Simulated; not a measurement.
# Zr2Cd: single points about a listed cell

A set of self-consistent runs on Zr2Cd under further strains and shifts, swapped elements, distortions that keep the symmetry, to map its energy surface near the listed cell.

Program: an electronic-structure code. Level of theory: DFT PBE, scalar-relativistic, plane waves, PAW. These are calculated values, not measurements.

### Step 1. The structure to begin with

The structure is orthorhombic, space group Fmmm (No. 69). Conventional cell: a = 4.365 Å, b = 4.377 Å, c = 14.000 Å, α = 90.00°, β = 90.00°, γ = 90.00°. Zr (site symmetry mm2) has 8 Zr at 3.09 to 3.15 Å and 4 Cd at 3.22 Å as nearest neighbours. Cd (site symmetry mmm) has 4 Cd at 3.09 Å and 8 Zr at 3.22 Å as nearest neighbours.

Coordinates:

```cif
data_structure
_symmetry_space_group_name_H-M 'Fmmm'
_symmetry_Int_Tables_number 69
_cell_length_a 4.3646
_cell_length_b 4.3767
_cell_length_c 13.9997
_cell_angle_alpha 90.000
_cell_angle_beta 90.000
_cell_angle_gamma 90.000
_cell_volume 267.43
loop_
_atom_site_label
_atom_site_type_symbol
_atom_site_symmetry_multiplicity
_atom_site_Wyckoff_symbol
_atom_site_fract_x
_atom_site_fract_y
_atom_site_fract_z
_atom_site_occupancy
Zr1 Zr 8 i 0.00000 0.00000 0.16884 1
Cd1 Cd 4 b 0.50000 0.00000 0.00000 1
```

The structure comes from the Materials Project (structure only).

### Step 2. A distortion that keeps the symmetry

Against the listed cell: strain xx, yy, zz, yz, xz, xy = +7.0, +3.4, -3.8, +0.0, +0.0, +0.0 %; atoms moved by 0.10 Å root mean square, at most 0.12 Å.

The input, input.yaml:

```yaml
crystal:
  lattice:
    - [0.0, 2.2625247866, 6.7332884306]
    - [2.3349314832, 0.0, 6.7332884306]
    - [2.3349314832, 2.2625247866, 0.0]
  atoms:
    - { symbol: Zr, position: [0.1600909154, 0.1600909154, 0.8399090846] }
    - { symbol: Zr, position: [0.8399090846, 0.8399090846, 0.1600909154] }
    - { symbol: Cd, position: [0.5, 0.5, 0.5] }
basis:
  ecutwfc: 420
kpoints:
  mp_grid: { grid: [14, 14, 14] }
hamiltonian:
  xc: pbe
scf:
  occupations: { method: gaussian, width: 0.1 }
output:
  forces: true
  stress: true
  eigenvalues: true
```

Started as:

```sh
$ dft run input.yaml --threads 1 --pin off --max-ram 1331MiB --backend cpu --events-out ev --progress --plain --runs-dir out
```

The log of the run:

```text
Warning: RAYON_NUM_THREADS=1 ignored (pool sized by the plan → 1); use --threads N
basis.fft_grid_basis auto: the FFT boxes are laid along the combinations [[1, -1, 0], [1, 0, 0], [0, 0, 1]] of the cell's own vectors, 3.251, 7.103 and 3.251 Å long. The dense box has 24×48×24 points. Along the cell's own vectors, as sized, it would have 48×48×24, 2.00 times as many. basis.fft_grid_basis: typed keeps the cell's own vectors: state it where this run's energies or levels are differenced outside the engine with another run's, or held beside a run that keeps those vectors.
Engine: dft, aarch64-unknown-linux-gnu
Pseudopotentials: kind: paw
Pseudopotential: Zr, paw, valence charge 12, recommended cutoff 420 eV (normal), Zr.paw
Pseudopotential: Cd, paw, valence charge 20, recommended cutoff 420 eV (normal), Cd.paw
Functional definition: PBE
  parameter kappa = 0.804
  parameter beta = 0.06672455060314922
  exchange = pbe_x(kappa = kappa, mu = beta*pi^2/3)
  correlation = pbe_c(beta = beta)
Crystal: 3 atoms, lattice volume = 71.142 Å³
Basis set: ecut = 420 eV, 1391 PW (Γ), FFT grids on a1−a2, a1, a3, exchange–correlation on 48×96×48 points (8 copies of the dense FFT grid, shifted against one another)
Bands: 27, of which v1, the nominal top of the filled ones, is band 22 counted from 1 (21 counted from 0)
Symmetry: 8 space group operations
Space group: Fmmm (ITA 69), of the structure as read, at distance tolerance 4.1e-5 Å
k-points: 428 of 2744
Non-local potential: Zr, projectors of the file, l = 0: 3, l = 1: 2, l = 2: 2, l = 3: 2
Non-local potential: Cd, projectors of the file, l = 0: 3, l = 1: 2, l = 2: 2, l = 3: 1
PAW form: soft (Blöchl's): semilocal exchange-correlation on the pseudo side does not see the compensation charge
PAW one-centre angular grid: Zr, 590 points (default); XC on 64 Gauss nodes
PAW one-centre angular grid: Cd, 590 points (default); XC on 64 Gauss nodes
Initial density: superposition of atomic densities (neutral atoms: chi_scale 0, normalization atom), corrected by the library's trained network
Initial wavefunctions: pseudopotential atomic-orbital guess
Functional: x = pbe(κ = 0.804, μ = 0.2195149727645171), c = pbe(β = 0.06672455060314922)
SCF iter   1: F=—  HF=-16622.313761 eV  |F-HF|=—  |Δ(HF+E_count)|=         —  Δρ=2.60e-3  dr2=2.76e-3  ethr=1.77e-3  ⟨swp⟩=4.1  Hψ=39591  notcnv=0
preconditioner: auto → Kerker (q_TF=auto, 2.518 Å⁻¹)  [metal: Δε(μ)=0.002 eV  Ē_g=6.755 eV  σ=0.100 eV  W_gap=0.01  n_scr=20 (ndim 8)  ℏωp=19.7 eV  f_vac=0.000  D(μ)=3.89/eV (n_scr^D=42)]
SCF iter   2: F=—  HF=-16622.315056 eV  |F-HF|=—  |Δ(HF+E_count)|=   1.30e-3  Δρ=1.64e-3  dr2=1.27e-3  ethr=6.27e-6  ⟨swp⟩=2.0  Hψ=16962  notcnv=0
SCF iter   3: F=—  HF=-16622.315407 eV  |F-HF|=—  |Δ(HF+E_count)|=   3.51e-4  Δρ=2.18e-4  dr2=2.30e-5  ethr=2.89e-6  ⟨swp⟩=2.0  Hψ=13521  notcnv=0
SCF iter   4: F=—  HF=-16622.315426 eV  |F-HF|=—  |Δ(HF+E_count)|=   1.90e-5  Δρ=7.49e-5  dr2=3.31e-6  ethr=5.23e-8  ⟨swp⟩=2.1  Hψ=18597  notcnv=0
SCF iter   5: F=—  HF=-16622.315426 eV  |F-HF|=—  |Δ(HF+E_count)|=   7.92e-8  Δρ=2.06e-5  dr2=2.69e-7  ethr=7.53e-9  ⟨swp⟩=2.0  Hψ=15352  notcnv=0
SCF iter   6: F=-16622.315426 eV  HF=-16622.315426 eV  |F-HF|=6.65e-9  |Δ(HF+E_count)|=   7.93e-9  Δρ=4.92e-6  dr2=2.51e-8  ethr=2.27e-10  ⟨swp⟩=4.9  Hψ=36888  notcnv=0
SCF 1 converged in 6 iterations: F = -16622.315426 eV  dr2 = 2.51e-8
SCF converged after 6 iterations
Free energy (F): -16622.315426 eV
Harris-Foulkes:  -16622.315426 eV  (|F-HF|=6.65e-9)
Internal energy: -16622.295982 eV  (E = F + TS)
E sigma→0 (E₀):  -16622.305704 eV
Entropy (-TS):   -0.019444 eV (-6.481 meV/atom)
Fermi energy:    13.333393 eV
--- Per-component energies (eV) ---
  E_band       = -623.619975
  E_kinetic    = 1164.744157
  E_local      = -4876.888091  (includes V_loc(G=0)·N_el)
  E_nonlocal   = 191.130059
  E_hartree    = 2097.737555
  E_xc         = -498.941611
  E_vxc        = -602.026065  (∫ρ·V_xc dr)
  E_paw        = -9988.245884  (= ΣΔE_a)
  E_vpaw       = -696.054190  (= ΣTr[D̂ρ^β])
  E_aug_tail   = 0.000061  (compensation charges beyond the density's cutoff)
  E_ewald      = -4711.832229
  E_smearing   = -0.019444  (= −TS)
  E_closure    = -0.000000  (closes the sum)
  Σ components = -16622.315426   (vs F -16622.315426, Δ=0.00e0)
--- Forces (eV/Å), atoms counted from 1 ---
  atom   1  Zr    -0.00000000    -0.00000000     0.87078519
  atom   2  Zr     0.00000000     0.00000000    -0.87078519
  atom   3  Cd     0.00000000     0.00000000     0.00000000
  max |Σ_I F_I| component: 1.39e-17 eV/Å
--- Stress (GPa, compression-positive) ---
       -5.752472      -0.000000       0.000000
       -0.000000      -4.151852      -0.000000
        0.000000      -0.000000      -4.442730
  P = ⅓ Tr σ = -4.7824 GPa (-47.824 kbar)
--- Band table (eV; the first three rows and the last of 428) ---
  k-point 0: bands = ["-89.2304", "-50.2723", "-50.2619", "-50.2536", "-35.6957", "-35.6414", "-13.8786", "-13.5487", "-13.5003", "-13.4782", "-13.3881", "-13.3850", "4.4161", "4.6383", "4.9790", "5.0181", "5.1714", "6.4912", "10.1076", "11.1043", "11.9547", "13.1523", "14.2702", "14.8145", "15.1300", "15.2897", "16.2188"]
  k-point 1: bands = ["-89.2304", "-50.2726", "-50.2622", "-50.2535", "-35.6931", "-35.6402", "-13.8736", "-13.5664", "-13.4999", "-13.4805", "-13.4090", "-13.3858", "4.4353", "4.6565", "4.9671", "5.0110", "5.1582", "6.5789", "10.1765", "11.1542", "12.0201", "13.1958", "14.1190", "14.6743", "15.1885", "15.3769", "16.1579"]
  k-point 2: bands = ["-89.2303", "-50.2734", "-50.2628", "-50.2534", "-35.6858", "-35.6368", "-13.8603", "-13.6202", "-13.5054", "-13.4759", "-13.4700", "-13.3844", "4.4794", "4.7154", "4.9186", "5.0073", "5.1215", "6.8389", "10.3571", "11.2905", "12.2091", "13.3227", "13.8122", "14.3683", "15.2085", "15.6505", "15.9379"]
  k-point 427: bands = ["-89.2304", "-50.2723", "-50.2619", "-50.2536", "-35.6951", "-35.6420", "-13.8620", "-13.5665", "-13.5003", "-13.4784", "-13.3882", "-13.3848", "4.4152", "4.6302", "4.9802", "5.0184", "5.1714", "6.9669", "8.7074", "11.6508", "12.0087", "13.0882", "14.7124", "14.7912", "14.9183", "15.4736", "16.8960"]
```

Run time: 39 s. Hardware: 1 thread of an Arm CPU, shared host; peak memory 0.79 GiB.

### Step 3. A distortion of lower symmetry

What differs from the listed cell: strain xx, yy, zz, yz, xz, xy = +2.4, -0.9, +1.2, +0.0, +4.0, +0.0 %; atoms moved by 0.25 Å root mean square, at most 0.32 Å.

The input, input.yaml:

```yaml
crystal:
  lattice:
    - [0.2799936972, 2.1691045495, 7.0858704938]
    - [2.514625674, 0.0, 7.1731633628]
    - [2.2346319767, 2.1691045495, 0.087292869]
  atoms:
    - { symbol: Zr, position: [0.200728065, 0.1283627399, 0.799271935] }
    - { symbol: Zr, position: [0.8210329092, 0.8831448258, 0.1789670908] }
    - { symbol: Cd, position: [0.4782390258, 0.4884924344, 0.5217609742] }
basis:
  ecutwfc: 420
kpoints:
  mp_grid: { grid: [12, 12, 12] }
hamiltonian:
  xc: pbe
scf:
  occupations: { method: gaussian, width: 0.1 }
output:
  forces: true
  stress: true
  eigenvalues: true
```

Started as:

```sh
$ dft run input.yaml --threads 1 --pin off --max-ram 1331MiB --backend cpu --events-out ev --progress --plain --runs-dir out
```

The log of the run:

```text
Warning: RAYON_NUM_THREADS=1 ignored (pool sized by the plan → 1); use --threads N
basis.fft_grid_basis auto: the FFT boxes are laid along the combinations [[1, -1, 0], [1, 0, -1], [0, 0, 1]] of the cell's own vectors, 3.115, 7.266 and 3.115 Å long. The dense box has 24×50×24 points. Along the cell's own vectors, as sized, it would have 50×54×24, 2.25 times as many. basis.fft_grid_basis: typed keeps the cell's own vectors: state it where this run's energies or levels are differenced outside the engine with another run's, or held beside a run that keeps those vectors.
[... 9 set-up lines as earlier in the session ...]
Crystal: 3 atoms, lattice volume = 68.587 Å³
Basis set: ecut = 420 eV, 1355 PW (Γ), FFT grids on a1−a2, a1−a3, a3, exchange–correlation on 48×100×48 points (8 copies of the dense FFT grid, shifted against one another)
Bands: 27, of which v1, the nominal top of the filled ones, is band 22 counted from 1 (21 counted from 0)
Symmetry: 2 space group operations
Space group: Cm (ITA 8), of the structure as read, at distance tolerance 4.1e-5 Å
k-points: 476 of 1728 (time reversal used)
[... 8 set-up lines as earlier in the session ...]
SCF iter   1: F=—  HF=-16621.739353 eV  |F-HF|=—  |Δ(HF+E_count)|=         —  Δρ=4.22e-3  dr2=3.25e-2  ethr=1.77e-3  ⟨swp⟩=4.1  Hψ=43952  notcnv=0
preconditioner: auto → Kerker (q_TF=auto, 2.534 Å⁻¹)  [metal: Δε(μ)=0.001 eV  Ē_g=7.031 eV  σ=0.100 eV  W_gap=0.00  n_scr=20 (ndim 8)  ℏωp=20.1 eV  f_vac=0.000  D(μ)=3.18/eV (n_scr^D=28)]
SCF iter   2: F=—  HF=-16621.738906 eV  |F-HF|=—  |Δ(HF+E_count)|=   4.47e-4  Δρ=2.39e-3  dr2=8.82e-3  ethr=7.38e-5  ⟨swp⟩=1.0  Hψ=16660  notcnv=0
SCF iter   3: F=—  HF=-16621.738612 eV  |F-HF|=—  |Δ(HF+E_count)|=   2.95e-4  Δρ=4.73e-4  dr2=2.31e-4  ethr=2.00e-5  ⟨swp⟩=1.7  Hψ=13463  notcnv=0
SCF iter   4: F=—  HF=-16621.738606 eV  |F-HF|=—  |Δ(HF+E_count)|=   5.32e-6  Δρ=1.11e-4  dr2=8.83e-6  ethr=5.24e-7  ⟨swp⟩=2.0  Hψ=14585  notcnv=0
SCF iter   5: F=—  HF=-16621.738607 eV  |F-HF|=—  |Δ(HF+E_count)|=   9.16e-8  Δρ=4.11e-5  dr2=1.09e-6  ethr=2.01e-8  ⟨swp⟩=2.1  Hψ=20662  notcnv=0
SCF iter   6: F=—  HF=-16621.738606 eV  |F-HF|=—  |Δ(HF+E_count)|=   5.75e-8  Δρ=1.30e-5  dr2=1.21e-7  ethr=2.47e-9  ⟨swp⟩=2.0  Hψ=21006  notcnv=0
SCF iter   7: F=-16621.738606 eV  HF=-16621.738606 eV  |F-HF|=1.79e-9  |Δ(HF+E_count)|=   1.70e-8  Δρ=3.05e-6  dr2=8.22e-9  ethr=2.27e-10  ⟨swp⟩=5.3  Hψ=39894  notcnv=0
SCF 1 converged in 7 iterations: F = -16621.738606 eV  dr2 = 8.22e-9
SCF converged after 7 iterations
Free energy (F): -16621.738606 eV
Harris-Foulkes:  -16621.738606 eV  (|F-HF|=1.79e-9)
Internal energy: -16621.722582 eV  (E = F + TS)
E sigma→0 (E₀):  -16621.730594 eV
Entropy (-TS):   -0.016025 eV (-5.342 meV/atom)
Fermi energy:    13.842278 eV
--- Per-component energies (eV) ---
  E_band       = -599.896474
  E_kinetic    = 1169.521033
  E_local      = -5065.014278  (includes V_loc(G=0)·N_el)
  E_nonlocal   = 191.996753
  E_hartree    = 2201.963525
  E_xc         = -500.539227
  E_vxc        = -604.244056  (∫ρ·V_xc dr)
  E_paw        = -9988.412545  (= ΣΔE_a)
  E_vpaw       = -696.085241  (= ΣTr[D̂ρ^β])
  E_aug_tail   = 0.000062  (compensation charges beyond the density's cutoff)
  E_ewald      = -4631.237905
  E_smearing   = -0.016025  (= −TS)
  E_closure    = 0.000000  (closes the sum)
  Σ components = -16621.738606   (vs F -16621.738606, Δ=0.00e0)
--- Forces (eV/Å), atoms counted from 1 ---
  atom   1  Zr     0.39519455     0.00000000     0.30583712
  atom   2  Zr    -0.22575196    -0.00000000    -2.63160882
  atom   3  Cd    -0.16944105    -0.00000000     2.32576655
  max |Σ_I F_I| component: 5.14e-6 eV/Å
--- Stress (GPa, compression-positive) ---
        2.190489       0.000000      -2.500795
        0.000000       2.048558      -0.000000
       -2.500795      -0.000000      -1.576464
  P = ⅓ Tr σ = 0.8875 GPa (8.875 kbar)
--- Band table (eV; the first three rows and the last of 476) ---
  k-point 0: bands = ["-88.8643", "-49.9054", "-49.8947", "-49.8874", "-35.0401", "-34.7799", "-13.2139", "-12.8240", "-12.7000", "-12.6795", "-12.4907", "-12.4714", "4.5773", "4.8482", "5.3631", "5.4068", "5.5859", "6.8406", "10.4574", "11.3847", "12.6034", "13.2111", "14.3527", "14.9367", "16.4479", "16.4876", "16.9886"]
  k-point 1: bands = ["-88.8642", "-49.9060", "-49.8949", "-49.8877", "-35.0357", "-34.7756", "-13.2056", "-12.8301", "-12.7300", "-12.6835", "-12.5291", "-12.4755", "4.6100", "4.8830", "5.3393", "5.3958", "5.5622", "6.9696", "10.5554", "11.5015", "12.7151", "13.3050", "14.2616", "14.7943", "16.4404", "16.5195", "17.0797"]
  k-point 2: bands = ["-88.8640", "-49.9081", "-49.8954", "-49.8882", "-35.0238", "-34.7638", "-13.1841", "-12.8912", "-12.7854", "-12.6784", "-12.6479", "-12.4662", "4.6763", "4.9970", "5.2509", "5.3919", "5.4985", "7.3485", "10.8102", "11.7905", "13.0422", "13.5685", "14.0057", "14.4692", "16.4585", "16.6449", "17.1290"]
  k-point 475: bands = ["-88.8642", "-49.9054", "-49.8947", "-49.8874", "-35.0400", "-34.7800", "-13.2013", "-12.8373", "-12.6999", "-12.6798", "-12.4908", "-12.4714", "4.5770", "4.8449", "5.3637", "5.4076", "5.5859", "7.1837", "9.2661", "12.0432", "12.6582", "13.1468", "14.4312", "15.5519", "16.0952", "16.2521", "17.6029"]
```

Run time: 87 s. Hardware: 1 thread of an Arm CPU, shared host; peak memory 0.96 GiB.

Sizes of the forces (eV/Å): Zr1 0.50, Zr2 2.64, Cd3 2.33.

### Step 4. One element swapped, cell strained: Zr → Ti, first probe

Against the listed cell: Ti takes all sites of Zr, and lengths are scaled by 0.964 as a first guess of the size; strain xx, yy, zz, yz, xz, xy = +3.1, +3.2, +4.7, +0.0, +0.0, +0.0 %; atoms moved by 0.15 Å root mean square, at most 0.18 Å.

The input, input.yaml:

```yaml
crystal:
  lattice:
    - [0.0, 2.1769006217, 7.0605109432]
    - [2.1684744961, 0.0, 7.0605109432]
    - [2.1684744961, 2.1769006217, 0.0]
  atoms:
    - { symbol: Ti, position: [0.1557167281, 0.1557167281, 0.8442832719] }
    - { symbol: Ti, position: [0.8442832719, 0.8442832719, 0.1557167281] }
    - { symbol: Cd, position: [0.5, 0.5, 0.5] }
basis:
  ecutwfc: 420
kpoints:
  mp_grid: { grid: [6, 6, 6] }
hamiltonian:
  xc: pbe
scf:
  occupations: { method: gaussian, width: 0.1 }
output:
  forces: true
  stress: true
  eigenvalues: true
```

Started as:

```sh
$ dft run input.yaml --threads 1 --pin off --max-ram 1331MiB --backend cpu --events-out ev --progress --plain --runs-dir out
```

The log of the run:

```text
[... 32 lines left out ...]
SCF 1 converged in 6 iterations: F = -13252.833077 eV  dr2 = 5.72e-8
SCF converged after 6 iterations
Free energy (F): -13252.833077 eV
Harris-Foulkes:  -13252.833078 eV  (|F-HF|=3.58e-8)
Internal energy: -13252.792075 eV  (E = F + TS)
E sigma→0 (E₀):  -13252.812576 eV
Entropy (-TS):   -0.041003 eV (-13.668 meV/atom)
Fermi energy:    11.080759 eV
--- Per-component energies (eV) ---
  E_band       = -827.579923
  E_kinetic    = 1038.047048
  E_local      = -5567.384096  (includes V_loc(G=0)·N_el)
  E_nonlocal   = 48.798700
  E_hartree    = 2495.025673
  E_xc         = -368.110837
  E_vxc        = -460.730904  (∫ρ·V_xc dr)
  E_paw        = -6175.145535  (= ΣΔE_a)
  E_vpaw       = -876.348207  (= ΣTr[D̂ρ^β])
  E_aug_tail   = 0.000243  (compensation charges beyond the density's cutoff)
  E_ewald      = -4724.023272
  E_smearing   = -0.041003  (= −TS)
  E_closure    = -0.000000  (closes the sum)
  Σ components = -13252.833077   (vs F -13252.833077, Δ=0.00e0)
--- Forces (eV/Å), atoms counted from 1 ---
  atom   1  Ti    -0.00000000    -0.00000000     1.14124514
  atom   2  Ti     0.00000000     0.00000000    -1.14124514
  atom   3  Cd     0.00000000    -0.00000000    -0.00000000
  max |Σ_I F_I| component: 2.02e-28 eV/Å
--- Stress (GPa, compression-positive) ---
      -10.842752      -0.000000      -0.000000
       -0.000000     -10.966022      -0.000000
       -0.000000      -0.000000     -14.186892
  P = ⅓ Tr σ = -11.9986 GPa (-119.986 kbar)
--- Band table (eV; the first three rows and the last of 46) ---
  k-point 0: bands = ["-91.3278", "-52.3645", "-52.3633", "-52.3431", "-46.1421", "-46.1332", "-22.4608", "-22.3908", "-22.2343", "-22.2335", "-22.2190", "-22.2185", "2.1186", "2.4178", "2.9974", "3.0020", "3.2032", "4.1678", "7.8388", "8.3794", "10.3837", "10.8242", "11.4757", "11.5556", "12.4689", "12.4766", "12.8554"]
  k-point 1: bands = ["-91.3275", "-52.3699", "-52.3634", "-52.3427", "-46.1365", "-46.1288", "-22.4513", "-22.3916", "-22.2819", "-22.2698", "-22.2286", "-22.2156", "2.2218", "2.5739", "2.8421", "3.0121", "3.1122", "4.6265", "8.0915", "8.9083", "10.5836", "10.9930", "11.2621", "11.4977", "12.4988", "12.5722", "12.8121"]
  k-point 2: bands = ["-91.3269", "-52.3818", "-52.3626", "-52.3417", "-46.1249", "-46.1204", "-22.4330", "-22.4075", "-22.3672", "-22.3653", "-22.2174", "-22.2099", "2.3336", "2.5591", "2.9183", "2.9366", "3.0368", "6.0713", "8.8742", "9.7563", "10.8076", "10.8934", "11.0742", "11.2199", "12.4901", "12.5118", "12.8591"]
  k-point 45: bands = ["-91.3278", "-52.3645", "-52.3633", "-52.3431", "-46.1419", "-46.1333", "-22.4580", "-22.3935", "-22.2343", "-22.2334", "-22.2190", "-22.2185", "2.1185", "2.4165", "2.9975", "3.0021", "3.2033", "4.4252", "6.4493", "9.8764", "10.4211", "10.7839", "11.3534", "11.9576", "12.3038", "12.3147", "13.0694"]
```

It took 4.5 s on 1 thread of an Arm CPU, shared host; peak memory 0.36 GiB.

(Part 1 of 2 ends here.)
